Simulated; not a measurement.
# LiNbO3: field gradients as cell or settings change, part 3 of 4

Aim: follow the field gradients at the nuclei of LiNbO3 through further changes. The cell is a COD entry. Its positions were relaxed in an earlier run. Planned: z stretched by -3 %, ions relaxed; z stretched by -2 %, ions relaxed; z stretched by -1 %, ions relaxed; z stretched by +1 %, ions relaxed.

DFT, PBE, plane-wave PAW, default files, scalar-relativistic, frozen cores. Earlier steps stand in the parts before.

## (4) Z stretched by -1 %, ions relaxed

File input.yaml:

```yaml
crystal:
  lattice:
    - [2.5750991265, 1.4867341739, 4.5755523]
    - [-2.5750991265, 1.4867341739, 4.5755523]
    - [0.0, -2.9734683477, 4.5755523]
  atoms:
    - { symbol: Li, position: [0.2776610929, 0.2776610929, 0.2776610929] }
    - { symbol: Li, position: [0.7776610929, 0.7776610929, 0.7776610929] }
    - { symbol: Nb, position: [-0.0043678068, -0.0043678068, -0.0043678068] }
    - { symbol: Nb, position: [0.4956321932, 0.4956321932, 0.4956321932] }
    - { symbol: O, position: [0.1025704477, 0.3585432968, 0.7148929694] }
    - { symbol: O, position: [0.7148929694, 0.1025704477, 0.3585432968] }
    - { symbol: O, position: [0.3585432968, 0.7148929694, 0.1025704477] }
    - { symbol: O, position: [0.2148929694, 0.8585432968, 0.6025704477] }
    - { symbol: O, position: [0.8585432968, 0.6025704477, 0.2148929694] }
    - { symbol: O, position: [0.6025704477, 0.2148929694, 0.8585432968] }
kpoints:
  mp_grid: { grid: [7, 7, 7] }
scf:
  occupations: { method: fermi_dirac, width: 0.02 }
hamiltonian:
  xc: pbe
  pseudopotentials: { kind: paw, frozen_core: stored }
output:
  forces: true
  stress: true
  populations: true
  efg: { quadrupole_moments_barn: { Li: -0.0401, Nb: -0.32, O: -0.02558 } }
relax:
  f_tol: 0.02
  max_steps: 60
```

Started as:

```sh
> dft run input.yaml --threads 4 --pin off --max-ram 8192MiB --backend cpu --events-out ev --progress --plain --runs-dir out
```

Output:

```text
Warning: output.stress: scf.convergence.dr2_threshold = 1e-7 eV (the SCF's general default) is looser than the 1e-9 eV advised for a printed stress (1e-10 eV for each atom of the cell: 10). What an SCF threshold leaves in a stress goes as its square root, and in the free energy as the threshold itself, and one threshold admits the most on a small cell: of the crystals measured, under no hybrid functional and no lock of the moments, on runs that ended without the residual-converged pass, on stresses that held no estimate of that error, the worst erred by over 100 MPa in a component at 1e-7 eV an atom and by under 5 at 1e-10. Every solve of this run answers to scf.convergence.dr2_threshold, and the tensor of one is reported: a single SCF on the reported geometry and on this run's grids (its basis.xc_grid and basis.ecutrho_ratio typed), with scf.convergence.dr2_threshold at 1e-9 eV or tighter, prints it and tightens no other solve. Else set scf.convergence.dr2_threshold to 1e-9 eV or tighter. The threshold is an SCF's pass mark: one that does not reach it within its budget of iterations ends unconverged, or closes short of it on a stop that the run arms, and scf.convergence.dr2_threshold's page says what that costs each kind of run
Warning: RAYON_NUM_THREADS=4 ignored (pool sized by the plan → 4); use --threads N
Nb: output.efg is read without spin–orbit coupling, which moves field gradients at and beside such atoms by some per cent and up to a factor of two; PAW files take it under magnetization.noncollinear and magnetization.spin_orbit
Engine: dft, x86_64-unknown-linux-gnu
Pseudopotentials: kind: paw
Pseudopotential: Li, paw, valence charge 3, recommended cutoff 420 eV (normal), Li.paw
Pseudopotential: Nb, paw, valence charge 13, recommended cutoff 420 eV (normal), Nb.paw
Pseudopotential: O, paw, valence charge 6, recommended cutoff 420 eV (normal), O.paw
Functional definition: PBE
  parameter kappa = 0.804
  parameter beta = 0.06672455060314922
  exchange = pbe_x(kappa = kappa, mu = beta*pi^2/3)
  correlation = pbe_c(beta = beta)
Crystal: 10 atoms, lattice volume = 105.105 Å³
Basis set: ecut = 420 eV, 2067 PW (Γ), exchange–correlation on 80×80×80 points (8 copies of the dense FFT grid, shifted against one another)
Bands: 44, of which v1, the nominal top of the filled ones, is band 34 counted from 1 (33 counted from 0)
Symmetry: 6 space group operations
Space group: R3c (ITA 161), of the structure as read, at distance tolerance 4.7e-5 Å
k-points: 44 of 343 (time reversal used)
Non-local potential: Li, projectors of the file, l = 0: 3, l = 1: 2, l = 2: 1
Non-local potential: Nb, projectors of the file, l = 0: 3, l = 1: 2, l = 2: 2, l = 3: 1
Non-local potential: O, projectors of the file, l = 0: 2, l = 1: 2, l = 2: 1
PAW form: soft (Blöchl's): semilocal exchange-correlation on the pseudo side does not see the compensation charge
PAW one-centre angular grid: Li, 110 points (default); XC on 64 Gauss nodes
PAW one-centre angular grid: Nb, 590 points (default); XC on 64 Gauss nodes
PAW one-centre angular grid: O, 110 points (default); XC on 64 Gauss nodes
Initial density: superposition of atomic densities (neutral atoms: chi_scale 0, normalization atom), corrected by the library's trained network
Initial wavefunctions: pseudopotential atomic-orbital guess
Functional: x = pbe(κ = 0.804, μ = 0.2195149727645171), c = pbe(β = 0.06672455060314922)
SCF iter   1: F=—  HF=-12929.420762 eV  |F-HF|=—  |Δ(HF+E_count)|=         —  Δρ=1.59e-3  dr2=8.30e-4  ethr=1.77e-3  ⟨swp⟩=6.3  Hψ=7864  notcnv=0
preconditioner: auto → Resta (q_TF=auto, 2.537 Å⁻¹)  ε∞=5.6  [insulator: Δε(μ)=3.608 eV  Ē_g=11.707 eV  σ=0.020 eV  W_gap=1.00  n_scr=26 (ndim 8)  ℏωp=25.1 eV  f_vac=0.017  D(μ)=0.00/eV (n_scr^D=0)  ε∞_Penn≈5.6]
SCF iter   2: F=—  HF=-12929.422282 eV  |F-HF|=—  |Δ(HF+E_count)|=   1.52e-3  Δρ=8.68e-4  dr2=2.46e-4  ethr=1.22e-6  ⟨swp⟩=2.1  Hψ=3557  notcnv=0  defer=137
SCF iter   3: F=—  HF=-12929.422949 eV  |F-HF|=—  |Δ(HF+E_count)|=   6.66e-4  Δρ=3.83e-4  dr2=1.12e-4  ethr=3.62e-7  ⟨swp⟩=2.0  Hψ=2819  notcnv=0  defer=137
iter 4 did not close the SCF: its close was put off for the readings that it lacked (scf_convergence_deferred on its scf_iter line)
SCF iter   4: F=-12929.423004 eV  HF=-12929.422999 eV  |F-HF|=4.72e-6  |Δ(HF+E_count)|=   5.07e-5  Δρ=7.24e-5  dr2=5.99e-6  ethr=1.64e-7  ⟨swp⟩=2.1  Hψ=2495  notcnv=0  defer=137
iter 5 did not close the SCF: its close was put off for the readings that it lacked (scf_convergence_deferred on its scf_iter line)
SCF iter   5: F=-12929.423005 eV  HF=-12929.423004 eV  |F-HF|=9.17e-7  |Δ(HF+E_count)|=   5.01e-6  Δρ=2.55e-5  dr2=9.32e-7  ethr=8.81e-9  ⟨swp⟩=2.4  Hψ=3030  notcnv=0  defer=137
SCF iter   6: F=-12929.423005 eV  HF=-12929.423005 eV  |F-HF|=7.99e-8  |Δ(HF+E_count)|=   9.95e-7  Δρ=9.12e-6  dr2=9.57e-8  ethr=1.37e-9  ⟨swp⟩=2.0  Hψ=5532  notcnv=0
SCF 1 converged in 6 iterations: F = -12929.423005 eV  dr2 = 9.57e-8
relax step   1: F+E_penalty+E_count = -12929.42300536 eV  Δ(F+E_penalty+E_count) = +0.000e0 eV  max|allowed force component| = 9.329e-2 eV/Å  Δτ_max = 0.0000 Å  (6 SCF iters, dr2 threshold 1.00e-5 eV, accepted)
Initial density: handed on by an earlier stage of this run
Initial wavefunctions: those handed on with the density
iter 1 solved again at ethr=5.72e-7 eV; its pass at ethr=3.10e-3 eV (dr2=3.89e-4 eV) is discarded
SCF iter   1: F=—  HF=-12929.424544 eV  |F-HF|=—  |Δ(HF+E_count)|=         —  Δρ=6.31e-4  dr2=4.03e-4  ethr=5.72e-7  ⟨swp⟩=1.8  Hψ=5274  notcnv=0  defer=173
preconditioner: auto → Resta (q_TF=auto, 2.537 Å⁻¹)  ε∞=5.6  [insulator: Δε(μ)=3.605 eV  Ē_g=11.692 eV  σ=0.020 eV  W_gap=1.00  n_scr=26 (ndim 8)  ℏωp=25.1 eV  f_vac=0.017  D(μ)=0.00/eV (n_scr^D=0)  ε∞_Penn≈5.6]
SCF iter   2: F=—  HF=-12929.424468 eV  |F-HF|=—  |Δ(HF+E_count)|=   7.60e-5  Δρ=3.45e-4  dr2=9.85e-5  ethr=5.72e-7  ⟨swp⟩=2.0  Hψ=1952  notcnv=0  defer=173
SCF iter   3: F=—  HF=-12929.424451 eV  |F-HF|=—  |Δ(HF+E_count)|=   1.75e-5  Δρ=1.94e-4  dr2=4.03e-5  ethr=1.45e-7  ⟨swp⟩=2.0  Hψ=2816  notcnv=0  defer=173
SCF iter   4: F=—  HF=-12929.424443 eV  |F-HF|=—  |Δ(HF+E_count)|=   7.72e-6  Δρ=3.81e-5  dr2=1.64e-6  ethr=5.93e-8  ⟨swp⟩=2.1  Hψ=2419  notcnv=0  defer=173
SCF iter   5: F=-12929.424443 eV  HF=-12929.424443 eV  |F-HF|=4.50e-8  |Δ(HF+E_count)|=   1.81e-7  Δρ=9.12e-6  dr2=9.20e-8  ethr=8.00e-10  ⟨swp⟩=4.0  Hψ=6022  notcnv=0
SCF 2 converged in 5 iterations: F = -12929.424443 eV  dr2 = 9.20e-8
relax step   2: F+E_penalty+E_count = -12929.42444315 eV  Δ(F+E_penalty+E_count) = -1.438e-3 eV  max|allowed force component| = 3.982e-2 eV/Å  Δτ_max = 0.0042 Å  (5 SCF iters, dr2 threshold 5.44e-7 eV, accepted)
SCF iter   1: F=—  HF=-12929.424957 eV  |F-HF|=—  |Δ(HF+E_count)|=         —  Δρ=3.55e-4  dr2=1.72e-4  ethr=3.63e-6  ⟨swp⟩=2.0  Hψ=3674  notcnv=0  defer=173
preconditioner: auto → Resta (q_TF=auto, 2.537 Å⁻¹)  ε∞=5.6  [insulator: Δε(μ)=3.593 eV  Ē_g=11.676 eV  σ=0.020 eV  W_gap=1.00  n_scr=26 (ndim 8)  ℏωp=25.1 eV  f_vac=0.017  D(μ)=0.00/eV (n_scr^D=0)  ε∞_Penn≈5.6]
SCF iter   2: F=—  HF=-12929.424923 eV  |F-HF|=—  |Δ(HF+E_count)|=   3.35e-5  Δρ=2.06e-4  dr2=5.67e-5  ethr=2.53e-7  ⟨swp⟩=1.0  Hψ=2288  notcnv=0  defer=173
SCF iter   3: F=—  HF=-12929.424909 eV  |F-HF|=—  |Δ(HF+E_count)|=   1.39e-5  Δρ=1.15e-4  dr2=1.32e-5  ethr=8.34e-8  ⟨swp⟩=2.0  Hψ=2555  notcnv=0  defer=173
SCF iter   4: F=—  HF=-12929.424907 eV  |F-HF|=—  |Δ(HF+E_count)|=   2.48e-6  Δρ=2.96e-5  dr2=1.07e-6  ethr=1.95e-8  ⟨swp⟩=2.0  Hψ=2587  notcnv=0  defer=173
SCF iter   5: F=-12929.424907 eV  HF=-12929.424907 eV  |F-HF|=5.02e-8  |Δ(HF+E_count)|=   9.99e-8  Δρ=7.29e-6  dr2=7.24e-8  ethr=1.47e-10  ⟨swp⟩=2.2  Hψ=6978  notcnv=0
SCF 3 converged in 5 iterations: F = -12929.424907 eV  dr2 = 7.24e-8
relax step   3: F+E_penalty+E_count = -12929.42490710 eV  Δ(F+E_penalty+E_count) = -4.640e-4 eV  max|allowed force component| = 1.956e-2 eV/Å  Δτ_max = 0.0032 Å  (5 SCF iters, accepted)
NSCF: frozen V_eff on 44 k-points
the band table was solved once a step of the walk had ended and its energy, with any forces and stress, was formed, with the checks that follow a solve (8950 applications of the Hamiltonian). They found nothing against the state; the energy, forces and stress were not computed again (output.eigenvalues in the input reference)
SCF converged after 5 iterations
Free energy (F): -12929.424907 eV
Harris-Foulkes:  -12929.424907 eV  (|F-HF|=5.02e-8)
Internal energy: -12929.424907 eV  (E = F + TS)
E sigma→0 (E₀):  -12929.424907 eV
Fermi energy:    9.166472 eV
--- Per-component energies (eV) ---
  E_band       = -513.282745
  E_kinetic    = 1887.961473
  E_local      = -4228.152475  (includes V_loc(G=0)·N_el)
  E_nonlocal   = 450.277342
  E_hartree    = 1424.983201
  E_xc         = -818.394501
  E_vxc        = -1022.259609  (∫ρ·V_xc dr)
  E_paw        = -7134.243341  (= ΣΔE_a)
  E_vpaw       = -451.094122  (= ΣTr[D̂ρ^β])
  E_aug_tail   = 0.014800  (compensation charges beyond the density's cutoff)
  E_ewald      = -4511.871407
  E_smearing   = -0.000000  (= −TS)
  E_closure    = -0.000000  (closes the sum)
  Σ components = -12929.424907   (vs F -12929.424907, Δ=0.00e0)
--- Forces (eV/Å), atoms counted from 1 ---
  atom   1  Li     0.00000000    -0.00000000    -0.01806230
  atom   2  Li     0.00000000    -0.00000000    -0.01806230
  atom   3  Nb    -0.00000000    -0.00000000    -0.01957433
  atom   4  Nb     0.00000000    -0.00000000    -0.01957433
  atom   5  O     -0.00108856    -0.00095796     0.01251479
  atom   6  O      0.00137389    -0.00046374     0.01251479
  atom   7  O     -0.00028533     0.00142170     0.01251479
  atom   8  O      0.00028533     0.00142170     0.01251479
  atom   9  O      0.00108856    -0.00095796     0.01251479
  atom  10  O     -0.00137389    -0.00046374     0.01251479
  max |Σ_I F_I| component: 1.84e-4 eV/Å
--- Stress (GPa, compression-positive) ---
        3.415108       0.000000       0.000000
       -0.000000       3.415108       0.000000
        0.000000       0.000000       5.827325
  P = ⅓ Tr σ = 4.2192 GPa (42.192 kbar)
--- PAW observables at the nuclei: V_zz in 10²¹ V/m², potentials from the cell's mean, atoms counted from 1 ---
  atom   1  Li V_zz =    +0.066385   η = 0.0000   by run symmetry: allowed   C_q = -0.0644 MHz
            electrostatic potential = -172.503666 V   contact ρ = none
  atom   2  Li V_zz =    +0.066385   η = 0.0000   by run symmetry: allowed   C_q = -0.0644 MHz
            electrostatic potential = -172.503666 V   contact ρ = none
  atom   3  Nb V_zz =    +4.263937   η = 0.0000   by run symmetry: allowed   C_q = -32.9925 MHz
            electrostatic potential = -6133.231191 V   contact ρ = none
  atom   4  Nb V_zz =    +4.263937   η = 0.0000   by run symmetry: allowed   C_q = -32.9925 MHz
            electrostatic potential = -6133.231191 V   contact ρ = none
  atom   5  O  V_zz =    +2.057098   η = 0.9943   by run symmetry: allowed   C_q = -1.2724 MHz
            electrostatic potential = -624.360698 V   contact ρ = none
  atom   6  O  V_zz =    +2.057098   η = 0.9943   by run symmetry: allowed   C_q = -1.2724 MHz
            electrostatic potential = -624.360698 V   contact ρ = none
  atom   7  O  V_zz =    +2.057098   η = 0.9943   by run symmetry: allowed   C_q = -1.2724 MHz
            electrostatic potential = -624.360698 V   contact ρ = none
  atom   8  O  V_zz =    +2.057098   η = 0.9943   by run symmetry: allowed   C_q = -1.2724 MHz
            electrostatic potential = -624.360698 V   contact ρ = none
  atom   9  O  V_zz =    +2.057098   η = 0.9943   by run symmetry: allowed   C_q = -1.2724 MHz
            electrostatic potential = -624.360698 V   contact ρ = none
  atom  10  O  V_zz =    +2.057098   η = 0.9943   by run symmetry: allowed   C_q = -1.2724 MHz
            electrostatic potential = -624.360698 V   contact ρ = none
--- Band table (eV; the first three rows and the last of 44) ---
  k-point 0: bands = ["-46.7458", "-46.7301", "-35.0787", "-35.0758", "-23.0685", "-23.0685", "-22.9885", "-22.9059", "-22.9059", "-22.8023", "-9.5805", "-8.9021", "-8.9021", "-7.9840", "-7.7822", "-7.7822", "3.0035", "3.0035", "3.1636", "3.2350", "3.2350", "4.2116", "5.2822", "5.3427", "5.3427", "6.0856", "6.5556", "6.5556", "6.6929", "6.6929", "6.8297", "6.8582", "7.3614", "7.3614", "11.0287", "11.0287", "11.4207", "12.4971", "12.4971", "12.6706", "14.8316", "15.1120", "15.1120", "17.2838"]
  k-point 1: bands = ["-46.7450", "-46.7308", "-35.0786", "-35.0760", "-23.0619", "-23.0609", "-22.9791", "-22.9152", "-22.9144", "-22.8115", "-9.4991", "-8.8580", "-8.8551", "-8.0374", "-7.8634", "-7.8471", "2.9249", "3.0026", "3.2822", "3.4417", "3.4582", "4.2340", "5.0416", "5.1347", "5.1972", "6.0951", "6.3777", "6.5624", "6.6532", "6.8472", "6.8695", "6.9711", "7.2568", "7.2970", "11.0486", "11.0590", "11.4239", "12.4425", "12.6282", "12.6484", "15.0692", "15.0713", "15.1799", "17.2201"]
  k-point 2: bands = ["-46.7428", "-46.7330", "-35.0782", "-35.0764", "-23.0425", "-23.0394", "-22.9530", "-22.9407", "-22.9379", "-22.8371", "-9.2697", "-8.7351", "-8.7228", "-8.2052", "-8.0678", "-8.0200", "2.9793", "3.1268", "3.5056", "3.8363", "3.9277", "4.3098", "4.4610", "4.7902", "4.9304", "5.8320", "6.0634", "6.4334", "6.7298", "6.9176", "6.9359", "7.0079", "7.1727", "7.3133", "11.0300", "11.2204", "11.6819", "12.1580", "12.6260", "12.6679", "15.1217", "15.4300", "15.6826", "17.0901"]
  k-point 43: bands = ["-46.7384", "-46.7374", "-35.0774", "-35.0772", "-23.0335", "-23.0112", "-22.9768", "-22.9666", "-22.8914", "-22.8731", "-8.9347", "-8.8208", "-8.4546", "-8.4162", "-8.3053", "-8.1683", "3.4413", "3.6987", "3.7472", "3.9429", "4.1016", "4.4944", "4.5692", "4.6321", "4.9496", "5.0658", "5.4197", "5.7572", "6.5524", "6.5981", "6.9236", "6.9750", "7.0829", "7.1714", "11.8091", "11.8577", "12.0963", "12.2852", "12.3632", "12.3720", "15.5274", "15.7823", "16.1573", "16.2684"]
--- Relaxed structure (3 steps of the walk, 3 accepted, 0 SCFs on fresh bases) ---
  F+E_penalty+E_count = -12929.42490710 eV   max|allowed force component| = 1.956e-2 eV/Å
  atoms:
    - { symbol: Li, position: [0.27730494432643243, 0.27730494432643243, 0.27730494432643255] }
    - { symbol: Li, position: [0.7773049443264325, 0.7773049443264325, 0.7773049443264325] }
    - { symbol: Nb, position: [-0.004227083144330227, -0.004227083144330227, -0.004227083144330227] }
    - { symbol: Nb, position: [0.49577291685566977, 0.49577291685566977, 0.4957729168556697] }
    - { symbol: O, position: [0.1017328612283917, 0.3600770126719306, 0.7144122649175755] }
    - { symbol: O, position: [0.7144122649175755, 0.10173286122839192, 0.3600770126719307] }
    - { symbol: O, position: [0.36007701267193054, 0.7144122649175755, 0.1017328612283917] }
    - { symbol: O, position: [0.21441226491757548, 0.8600770126719304, 0.6017328612283919] }
    - { symbol: O, position: [0.8600770126719304, 0.6017328612283918, 0.21441226491757553] }
    - { symbol: O, position: [0.6017328612283919, 0.2144122649175756, 0.8600770126719306] }
--- Löwdin populations: 10 sites ---
  site symbol       q [e]
     0     Li      2.2653
     1     Li      2.2653
     2     Nb     11.4764
     3     Nb     11.4764
     4      O      6.6908
     5      O      6.6908
     6      O      6.6908
     7      O      6.6908
     8      O      6.6908
     9      O      6.6908
  spilling = 0.005467 (of n_electrons = 68.000000)
```

Run time: 6.8 s. Hardware: 4 threads of Intel Xeon 6975P-C (Granite Rapids), shared host; peak memory 0.58 GiB.

The steps of the relaxation:

| step | energy change (eV) | largest force component (eV/Å) |
| --- | --- | --- |
| 1 | 0.0000 | 0.093 |
| 2 | -0.0014 | 0.040 |
| 3 | -0.0019 | 0.020 |

Largest displacement: 0.007 Å (atom 6 and its like, O); mean 0.005 Å.

The run ends with gap on the mesh 3.59 eV, largest force 0.020 eV/Å, pressure 4.2 GPa.

Beside the values of step 2 (V_zz in 10²¹ V/m²):

| site | atoms | V_zz, step 2 | V_zz, step 4 | η, step 2 | η, step 4 |
| --- | --- | --- | --- | --- | --- |
| Li | 1, 2 | 0.089 | 0.066 | 0.00 | 0.00 |
| Nb | 3, 4 | 5.51 | 4.26 | 0.00 | 0.00 |
| O | 5, 6, 7, … | -2.05 | 2.06 | 0.97 | 0.99 |

The sizes of the gradients above 0.15 moved by 23 % at Nb (5.51 to 4.26), with a change of sign at O (η is near 1 before and after, so this only swaps two nearly equal components). With rigid cores the core electrons don't respond to the crystal's field.

[end of part 3 of 4]
